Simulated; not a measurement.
# HfTe3: F on a Te site

Aim: put F on a Te site into a supercell of HfTe3 (P2_1/m host), relax it, and see where its spin, its levels and any extra charge sit.

Program: an electronic-structure code. Level of theory: DFT PBE, scalar-relativistic, plane waves, PAW. These are calculated values, not measurements.

### 1 The system as given

It takes space group P2_1/m (No. 11, monoclinic). Conventional cell: a = 5.947 Å, b = 3.985 Å, c = 10.419 Å, α = 90.00°, β = 97.83°, γ = 90.00°. Hf (site symmetry m) is surrounded by 8 Te at 2.93 to 3.19 Å. Te (site symmetry m) has 2 Te at 2.77 to 3.18 Å and 2 Hf at 2.95 Å in its first shell of neighbours. Te (site symmetry m) has 4 Hf at 2.93 to 3.19 Å in its first shell of neighbours. Te (site symmetry m) has 2 Te at 2.77 to 3.18 Å and 2 Hf at 2.97 Å in its first shell of neighbours.

As a file:

```
Hf Te
1.0
    -4.52765    3.98451  -10.32160
    -7.36586    3.98451   10.32160
    11.89351    7.96901    0.00000
Hf Te
16 48
Direct
  0.78617 0.94520 0.00931
  0.28617 0.44520 0.00931
  0.03617 0.19520 0.25931
  0.53617 0.69520 0.25931
  0.28617 0.44520 0.50931
  0.78617 0.94520 0.50931
  0.53617 0.69520 0.75931
  0.03617 0.19520 0.75931
  0.96383 0.80480 0.24069
  0.46383 0.30480 0.24069
  0.21383 0.05480 0.49069
  0.71383 0.55480 0.49069
  0.46383 0.30480 0.74069
  0.96383 0.80480 0.74069
  0.71383 0.55480 0.99069
  0.21383 0.05480 0.99069
  0.98785 0.66783 0.04716
  0.48785 0.16783 0.04716
  0.23785 0.91783 0.29716
  0.73785 0.41783 0.29716
  0.48785 0.16783 0.54716
  0.98785 0.66783 0.54716
  0.73785 0.41783 0.79716
  0.23785 0.91783 0.79716
  0.76215 0.08217 0.20284
  0.26215 0.58217 0.20284
  0.01215 0.33217 0.45284
  0.51215 0.83217 0.45284
  0.26215 0.58217 0.70284
  0.76215 0.08217 0.70284
  0.51215 0.83217 0.95284
  0.01215 0.33217 0.95284
  0.72208 0.77161 0.12816
  0.22208 0.27161 0.12816
  0.97208 0.02161 0.37816
  0.47208 0.52161 0.37816
  0.22208 0.27161 0.62816
  0.72208 0.77161 0.62816
  0.47208 0.52161 0.87816
  0.97208 0.02161 0.87816
  0.02792 0.97839 0.12184
  0.52792 0.47839 0.12184
  0.27792 0.22839 0.37184
  0.77792 0.72839 0.37184
  0.52792 0.47839 0.62184
  0.02792 0.97839 0.62184
  0.77792 0.72839 0.87184
  0.27792 0.22839 0.87184
  0.87525 0.54858 0.16309
  0.37525 0.04858 0.16309
  0.12525 0.79858 0.41309
  0.62525 0.29858 0.41309
  0.37525 0.04858 0.66309
  0.87525 0.54858 0.66309
  0.62525 0.29858 0.91309
  0.12525 0.79858 0.91309
  0.87475 0.20142 0.08691
  0.37475 0.70142 0.08691
  0.12475 0.45142 0.33691
  0.62475 0.95142 0.33691
  0.37475 0.70142 0.58691
  0.87475 0.20142 0.58691
  0.62475 0.95142 0.83691
  0.12475 0.45142 0.83691
```

The runs take a perfect supercell of 64 atoms; the defect goes to fractional position (0.988, 0.668, 0.047).

### 2 The perfect supercell

Input file input.yaml:

```yaml
crystal:
  lattice:
    - [-4.527647, 3.984508, -10.321598]
    - [-7.365859, 3.984508, 10.321598]
    - [11.893506, 7.969015, 1.0e-06]
  atoms:
    - { symbol: Hf, position: [0.786174, 0.945199, 0.009314] }
    - { symbol: Hf, position: [0.286174, 0.445199, 0.009314] }
    - { symbol: Hf, position: [0.036174, 0.195199, 0.259314] }
    - { symbol: Hf, position: [0.536174, 0.695199, 0.259314] }
    - { symbol: Hf, position: [0.286174, 0.445199, 0.509314] }
    - { symbol: Hf, position: [0.786174, 0.945199, 0.509314] }
    - { symbol: Hf, position: [0.536174, 0.695199, 0.759314] }
    - { symbol: Hf, position: [0.036174, 0.195199, 0.759314] }
    - { symbol: Hf, position: [0.963826, 0.804801, 0.240686] }
    - { symbol: Hf, position: [0.463826, 0.304801, 0.240686] }
    - { symbol: Hf, position: [0.213826, 0.054801, 0.490686] }
    - { symbol: Hf, position: [0.713826, 0.554801, 0.490686] }
    - { symbol: Hf, position: [0.463826, 0.304801, 0.740686] }
    - { symbol: Hf, position: [0.963826, 0.804801, 0.740686] }
    - { symbol: Hf, position: [0.713826, 0.554801, 0.990686] }
    - { symbol: Hf, position: [0.213826, 0.054801, 0.990686] }
    - { symbol: Te, position: [0.987851, 0.667825, 0.047162] }
    - { symbol: Te, position: [0.487851, 0.167825, 0.047162] }
    - { symbol: Te, position: [0.237851, 0.917825, 0.297162] }
    - { symbol: Te, position: [0.737851, 0.417825, 0.297162] }
    - { symbol: Te, position: [0.487851, 0.167825, 0.547162] }
    - { symbol: Te, position: [0.987851, 0.667825, 0.547162] }
    - { symbol: Te, position: [0.737851, 0.417825, 0.797162] }
    - { symbol: Te, position: [0.237851, 0.917825, 0.797162] }
    - { symbol: Te, position: [0.762149, 0.082175, 0.202838] }
    - { symbol: Te, position: [0.262149, 0.582175, 0.202838] }
    - { symbol: Te, position: [0.012149, 0.332175, 0.452838] }
    - { symbol: Te, position: [0.512149, 0.832175, 0.452838] }
    - { symbol: Te, position: [0.262149, 0.582175, 0.702838] }
    - { symbol: Te, position: [0.762149, 0.082175, 0.702838] }
    - { symbol: Te, position: [0.512149, 0.832175, 0.952838] }
    - { symbol: Te, position: [0.012149, 0.332175, 0.952838] }
    - { symbol: Te, position: [0.722079, 0.771609, 0.128156] }
    - { symbol: Te, position: [0.222079, 0.271609, 0.128156] }
    - { symbol: Te, position: [0.972079, 0.021609, 0.378156] }
    - { symbol: Te, position: [0.472079, 0.521609, 0.378156] }
    - { symbol: Te, position: [0.222079, 0.271609, 0.628156] }
    - { symbol: Te, position: [0.722079, 0.771609, 0.628156] }
    - { symbol: Te, position: [0.472079, 0.521609, 0.878156] }
    - { symbol: Te, position: [0.972079, 0.021609, 0.878156] }
    - { symbol: Te, position: [0.027921, 0.978391, 0.121844] }
    - { symbol: Te, position: [0.527921, 0.478391, 0.121844] }
    - { symbol: Te, position: [0.277921, 0.228391, 0.371844] }
    - { symbol: Te, position: [0.777921, 0.728391, 0.371844] }
    - { symbol: Te, position: [0.527921, 0.478391, 0.621844] }
    - { symbol: Te, position: [0.027921, 0.978391, 0.621844] }
    - { symbol: Te, position: [0.777921, 0.728391, 0.871844] }
    - { symbol: Te, position: [0.277921, 0.228391, 0.871844] }
    - { symbol: Te, position: [0.875246, 0.548576, 0.163089] }
    - { symbol: Te, position: [0.375246, 0.048576, 0.163089] }
    - { symbol: Te, position: [0.125246, 0.798576, 0.413089] }
    - { symbol: Te, position: [0.625246, 0.298576, 0.413089] }
    - { symbol: Te, position: [0.375246, 0.048576, 0.663089] }
    - { symbol: Te, position: [0.875246, 0.548576, 0.663089] }
    - { symbol: Te, position: [0.625246, 0.298576, 0.913089] }
    - { symbol: Te, position: [0.125246, 0.798576, 0.913089] }
    - { symbol: Te, position: [0.874754, 0.201424, 0.086911] }
    - { symbol: Te, position: [0.374754, 0.701424, 0.086911] }
    - { symbol: Te, position: [0.124754, 0.451424, 0.336911] }
    - { symbol: Te, position: [0.624754, 0.951424, 0.336911] }
    - { symbol: Te, position: [0.374754, 0.701424, 0.586911] }
    - { symbol: Te, position: [0.874754, 0.201424, 0.586911] }
    - { symbol: Te, position: [0.624754, 0.951424, 0.836911] }
    - { symbol: Te, position: [0.124754, 0.451424, 0.836911] }
basis:
  ecutwfc: 420
  fft_grid_basis: typed
kpoints:
  mp_grid: { grid: [1, 1, 1] }
hamiltonian:
  xc: pbe
  pseudopotentials: { kind: paw }
scf:
  occupations: { method: gaussian, width: 0.05 }
output:
  forces: true
  stress: false
  eigenvalues: true
  bader: false
  write_density: true
  volumetric_format: npy
```

Launch:

```sh
dft run input.yaml --threads 8 --pin off --max-ram 16384MiB --backend cpu --events-out ev --progress --plain --runs-dir out
```

Log, cut to the lines that bear on the results:

```text
Warning: RAYON_NUM_THREADS=8 ignored (pool sized by the plan → 8); use --threads N
[...]
Pseudopotentials: kind: paw
Pseudopotential: Hf, paw, valence charge 26, recommended cutoff 420 eV (normal), Hf.paw
Pseudopotential: Te, paw, valence charge 16, recommended cutoff 420 eV (normal), Te.paw
Functional definition: PBE
[...]
Crystal: 64 atoms, lattice volume = 1956.553 Å³
Basis set: ecut = 420 eV, 38223 PW (Γ), exchange–correlation on 160×180×192 points (8 copies of the dense FFT grid, shifted against one another)
Bands: 711, of which v1, the nominal top of the filled ones, is band 592 counted from 1 (591 counted from 0)
Symmetry: 16 space group operations
[...]
SCF converged after 12 iterations
Free energy (F): -586618.201291 eV
[...]
E sigma→0 (E₀):  -586618.141716 eV
Entropy (-TS):   -0.119150 eV (-1.862 meV/atom)
Fermi energy:    10.712827 eV
[...]
--- Forces (eV/Å), atoms counted from 1 ---
  atom   1  Hf    -0.02360318     0.00582020     0.53992231
  atom   2  Hf    -0.02360318     0.00582020     0.53992231
  atom   3  Hf    -0.02360318     0.00582020     0.53992231
  atom   4  Hf    -0.02360318     0.00582020     0.53992231
  atom   5  Hf    -0.02360318     0.00582020     0.53992231
  atom   6  Hf    -0.02360318     0.00582020     0.53992231
  atom   7  Hf    -0.02360318     0.00582020     0.53992231
  atom   8  Hf    -0.02360318     0.00582020     0.53992231
[...]
--- Band table (eV) ---
[...]
```

Run time: 35 s. Hardware: 8 threads of Arm Neoverse V1, shared host; peak memory 3.5 GiB.

### 3 Relaxing the defect cell


Edit input.yaml of step 2 so:

```diff
@@ -14,3 +14,3 @@
     - { symbol: Hf, position: [0.036174, 0.195199, 0.759314] }
-    - { symbol: Hf, position: [0.963826, 0.804801, 0.240686] }
+    - { symbol: Hf, position: [0.9615833974, 0.8056977095, 0.2420350054], spin: 0.5 }
     - { symbol: Hf, position: [0.463826, 0.304801, 0.240686] }
@@ -20,5 +20,5 @@
     - { symbol: Hf, position: [0.963826, 0.804801, 0.740686] }
-    - { symbol: Hf, position: [0.713826, 0.554801, 0.990686] }
+    - { symbol: Hf, position: [0.7110200092, 0.5555978002, 0.989787514], spin: 0.5 }
     - { symbol: Hf, position: [0.213826, 0.054801, 0.990686] }
-    - { symbol: Te, position: [0.987851, 0.667825, 0.047162] }
+    - { symbol: F, position: [0.9826161137, 0.6662920478, 0.0520044964], spin: 0.5 }
     - { symbol: Te, position: [0.487851, 0.167825, 0.047162] }
@@ -54,3 +54,3 @@
     - { symbol: Te, position: [0.277921, 0.228391, 0.871844] }
-    - { symbol: Te, position: [0.875246, 0.548576, 0.163089] }
+    - { symbol: Te, position: [0.8728309828, 0.5495535212, 0.1620439412], spin: 0.5 }
     - { symbol: Te, position: [0.375246, 0.048576, 0.163089] }
@@ -61,3 +61,3 @@
     - { symbol: Te, position: [0.625246, 0.298576, 0.913089] }
-    - { symbol: Te, position: [0.125246, 0.798576, 0.913089] }
+    - { symbol: Te, position: [0.1254273986, 0.7997206772, 0.909918227] }
     - { symbol: Te, position: [0.874754, 0.201424, 0.086911] }
@@ -70,2 +70,4 @@
     - { symbol: Te, position: [0.124754, 0.451424, 0.836911] }
+magnetization:
+  spin_polarized: true
 basis:
@@ -83,5 +85,10 @@
   stress: false
-  eigenvalues: true
+  eigenvalues: false
   bader: false
-  write_density: true
+  write_density: false
   volumetric_format: npy
+  populations: true
+relax:
+  adjacent_minimum: "off"
+  max_steps: 30
+  f_tol: 0.05
```

Launch:

```sh
dft run input.yaml --threads 8 --pin off --max-ram 16384MiB --backend cpu --events-out ev --progress --plain --runs-dir out
```

Log:

```text
settings of this run that can trade accuracy for cost: output.eigenvalues: false. Do not mix this run's numbers with those of runs without the same settings; the input reference describes each key
Warning: RAYON_NUM_THREADS=8 ignored (pool sized by the plan → 8); use --threads N
Engine: dft, aarch64-unknown-linux-gnu
[... 2 set-up lines as earlier in the session ...]
Pseudopotential: F, paw, valence charge 7, recommended cutoff 420 eV (normal), F.paw
[... 2 set-up lines as earlier in the session ...]
  parameter kappa = 0.804
  parameter beta = 0.06672455060314922
  exchange = pbe_x(kappa = kappa, mu = beta*pi^2/3)
  correlation = pbe_c(beta = beta)
Crystal: 64 atoms, lattice volume = 1956.553 Å³
Basis set: ecut = 420 eV, 38223 PW (Γ), exchange–correlation on 160×180×192 points (8 copies of the dense FFT grid, shifted against one another)
Bands: 707, of which v1, the nominal top of the filled ones, is band 588 counted from 1 (587 counted from 0)
Symmetry: 1 space group operations
Space group: P1 (ITA 1), of the structure as read, at distance tolerance 1.3e-4 Å
Magnetic group: BNS 1.1 (UNI 1), of the structure as read, at distance tolerance 1.3e-4 Å
k-points: 1
Non-local potential: Hf, projectors of the file, l = 0: 3, l = 1: 2, l = 2: 2, l = 3: 3
Non-local potential: F, projectors of the file, l = 0: 2, l = 1: 2, l = 2: 1
Non-local potential: Te, projectors of the file, l = 0: 2, l = 1: 2, l = 2: 2, l = 3: 2
PAW form: soft (Blöchl's): semilocal exchange-correlation on the pseudo side does not see the compensation charge
PAW one-centre angular grid: Hf, 590 points (default); XC on 64 Gauss nodes
PAW one-centre angular grid: F, 110 points (default); XC on 64 Gauss nodes
PAW one-centre angular grid: Te, 590 points (default); XC on 64 Gauss nodes
Initial density: superposition of atomic densities (chi_scale 0.1, normalization cell, long waves 18 % of neutral atoms (reshape's long-wave potential 1.18 eV rms, cloud 2.32 Å wide))
Starting moments: Σ|m| = 2 μB on 4 of 64 sites
Initial wavefunctions: pseudopotential atomic-orbital guess
Functional: x = pbe(κ = 0.804, μ = 0.2195149727645171), c = pbe(β = 0.06672455060314922)
SCF iter   1: F=—  HF=-580482.916853 eV  |F-HF|=—  |Δ(HF+E_count)|=         —  Δρ=6.88e-2 (↑6.88e-2 ↓6.19e-2)  dr2=1.23e3  dr2_m=3.45e-1  M=0.394 μB ∫|m|=1.032 μB  β_m=0.30  ethr=3.10e-3  ⟨swp⟩=6.0  Hψ=4963  notcnv=0
Mixer restart at iter 1: flushing history
preconditioner: auto → Resta (q_TF=auto, 2.506 Å⁻¹)  ε∞=3.9  [insulator: Δε(μ)=0.107 eV  Ē_g=11.793 eV  σ=0.050 eV  W_gap=0.59  n_scr=526 (ndim 8)  ℏωp=20.2 eV  f_vac=0.066  D(μ)=34.94/eV (n_scr^D=192)  ε∞_Penn≈3.9]
spin=Collinear: Resta preconditioning applied to the charge; magnetization (m = ρ↑ − ρ↓) channel mixes plain (no charge-response kernel on spin).
SCF iter   2: F=—  HF=-580439.083854 eV  |F-HF|=—  |Δ(HF+E_count)|=    4.38e1  Δρ=1.60e-2 (↑1.47e-2 ↓1.60e-2)  dr2=4.05e1  dr2_m=5.04e-2  M=0.908 μB ∫|m|=1.298 μB  β_m=0.29  ethr=3.10e-3  ⟨swp⟩=13.5  Hψ=7512  notcnv=0  defer=214
SCF iter   3: F=—  HF=-580439.034291 eV  |F-HF|=—  |Δ(HF+E_count)|=   4.96e-2  Δρ=1.12e-2 (↑1.00e-2 ↓1.12e-2)  dr2=7.91e0  dr2_m=4.43e-2  M=0.712 μB ∫|m|=1.084 μB  β_m=0.41  ethr=3.10e-3  ⟨swp⟩=3.5  Hψ=2244  notcnv=0  defer=220
SCF iter   4: F=—  HF=-580443.308730 eV  |F-HF|=—  |Δ(HF+E_count)|=    4.27e0  Δρ=6.07e-3 (↑4.88e-3 ↓6.07e-3)  dr2=3.11e0  dr2_m=3.71e-2  M=0.416 μB ∫|m|=0.730 μB  β_m=0.51  ethr=6.73e-4  ⟨swp⟩=4.0  Hψ=2492  notcnv=0  defer=222
SCF iter   5: F=—  HF=-580445.638504 eV  |F-HF|=—  |Δ(HF+E_count)|=    2.33e0  Δρ=3.06e-3 (↑2.96e-3 ↓3.06e-3)  dr2=2.59e0  dr2_m=1.42e-2  M=0.409 μB ∫|m|=0.605 μB  β_m=0.47  ethr=2.65e-4  ⟨swp⟩=3.5  Hψ=2352  notcnv=0  defer=222
[... 166 lines left out ...]
    - { symbol: Te, position: [0.02727717033027688, 0.9803033673821334, 0.11952019120440305] }
    - { symbol: Te, position: [0.5304306257886671, 0.4794695506257511, 0.11969686367821611] }
    - { symbol: Te, position: [0.2800313656759685, 0.22753727945277008, 0.3682838937159155] }
    - { symbol: Te, position: [0.7794570421413486, 0.7283333620938344, 0.3684328253280062] }
    - { symbol: Te, position: [0.5318788878919195, 0.4788565666709868, 0.6200483765906192] }
    - { symbol: Te, position: [0.030795060496635274, 0.9769652094258612, 0.6202750261293414] }
    - { symbol: Te, position: [0.7784877034139818, 0.7312643449068117, 0.8707670836943527] }
    - { symbol: Te, position: [0.2803197286089116, 0.22657818932847693, 0.8699385071357313] }
    - { symbol: Te, position: [0.8714951749143858, 0.541562937920754, 0.16770038653151795] }
    - { symbol: Te, position: [0.3760960313756365, 0.04406678600656136, 0.16157612476197433] }
    - { symbol: Te, position: [0.12210587297213171, 0.79319646867239, 0.4079641977288604] }
    - { symbol: Te, position: [0.6206732184729832, 0.2957252663242722, 0.41535536692678143] }
    - { symbol: Te, position: [0.3667803889583938, 0.04904577560971787, 0.6660330697848137] }
    - { symbol: Te, position: [0.8778384802616057, 0.5455356094288375, 0.6633059417202598] }
    - { symbol: Te, position: [0.6302367220303984, 0.30107165462949537, 0.9159450161009676] }
    - { symbol: Te, position: [0.11179244628332918, 0.7951712924485255, 0.9202291040718666] }
    - { symbol: Te, position: [0.8781525508007098, 0.20519320370990274, 0.08414226227610275] }
    - { symbol: Te, position: [0.37617792018057394, 0.7047446913205007, 0.08492359011956717] }
    - { symbol: Te, position: [0.1291172021535866, 0.45500361320981647, 0.33607015361136366] }
    - { symbol: Te, position: [0.627955160027275, 0.9558246044711327, 0.33561866537791873] }
    - { symbol: Te, position: [0.37829438226648315, 0.703301908554101, 0.5841091076183265] }
    - { symbol: Te, position: [0.8814442208299247, 0.20343250224370518, 0.5848049393090695] }
    - { symbol: Te, position: [0.628179349455627, 0.9549792820606615, 0.8340948224772275] }
    - { symbol: Te, position: [0.13095072084629794, 0.45192405033377125, 0.8335960095224785] }
--- Löwdin populations: 64 sites ---
  site symbol       q [e]    m [muB]
     0     Hf     25.6619    -0.0000
     1     Hf     25.6665    -0.0000
     2     Hf     25.6622    -0.0000
     3     Hf     25.6780    -0.0000
     4     Hf     25.6570    -0.0000
     5     Hf     25.6648    -0.0000
     6     Hf     25.6633    -0.0000
     7     Hf     25.6673    -0.0000
     8     Hf     25.4408    -0.0000
     9     Hf     25.6612     0.0000
    10     Hf     25.6400    -0.0000
    11     Hf     25.6602     0.0000
    12     Hf     25.6405    -0.0000
    13     Hf     25.6686    -0.0000
    14     Hf     25.4367    -0.0000
    15     Hf     25.6731    -0.0000
    16      F      7.4567    -0.0000
    17     Te     16.0095     0.0000
    18     Te     16.0353     0.0000
    19     Te     15.9644     0.0000
    20     Te     15.9832     0.0000
    21     Te     16.0139     0.0000
    22     Te     16.0391     0.0000
    23     Te     15.9689     0.0000
    24     Te     16.0308     0.0000
    25     Te     16.0152     0.0000
    26     Te     16.0231     0.0000
    27     Te     16.0250     0.0000
    28     Te     16.0325     0.0000
    29     Te     16.0296     0.0000
    30     Te     16.0360     0.0000
    31     Te     16.0236     0.0000
    32     Te     16.0554     0.0000
    33     Te     16.0732     0.0000
    34     Te     16.0866     0.0000
    35     Te     16.0766     0.0000
    36     Te     16.0863     0.0000
    37     Te     16.0736     0.0000
    38     Te     16.0872     0.0000
    39     Te     16.0720     0.0000
    40     Te     16.0840     0.0000
    41     Te     16.0667     0.0000
    42     Te     16.0853     0.0000
    43     Te     16.0678     0.0000
    44     Te     16.0860     0.0000
    45     Te     16.0815     0.0000
    46     Te     16.0845     0.0000
    47     Te     16.0803     0.0000
    48     Te     16.0786     0.0000
    49     Te     16.0248     0.0000
    50     Te     16.0308     0.0000
    51     Te     16.0779     0.0000
    52     Te     16.0318     0.0000
    53     Te     16.0236     0.0000
    54     Te     16.0303     0.0000
    55     Te     15.9554     0.0000
    56     Te     16.0295     0.0000
    57     Te     16.0316     0.0000
    58     Te     16.0318     0.0000
    59     Te     16.0297     0.0000
    60     Te     16.0352     0.0000
    61     Te     16.0261     0.0000
    62     Te     16.0319     0.0000
    63     Te     16.0246     0.0000
  spilling = 0.002920 (of n_electrons = 1175.000000)
settings of this run that can trade accuracy for cost: output.eigenvalues: false. Do not mix this run's numbers with those of runs without the same settings; the input reference describes each key
```

Wall time 12 min (8 threads of Arm Neoverse V1, shared host); peak memory 7.2 GiB.

| step | energy from step 1 (eV) | largest force component (eV/Å) |
| --- | --- | --- |
| 1 | 0.000 | 1.530 |
| 2 | -1.452 | 1.239 |
| 3 | -1.897 | 1.132 |
| 4 | -2.216 | 0.818 |
| 5 | -2.368 | 0.399 |
| 6 | -2.418 | 0.546 |
| 7 | -2.437 | 0.161 |
| 8 | -2.472 | 0.055 |
| 9 | -2.474 | 0.015 |

(Continued in part 2 of 3.)
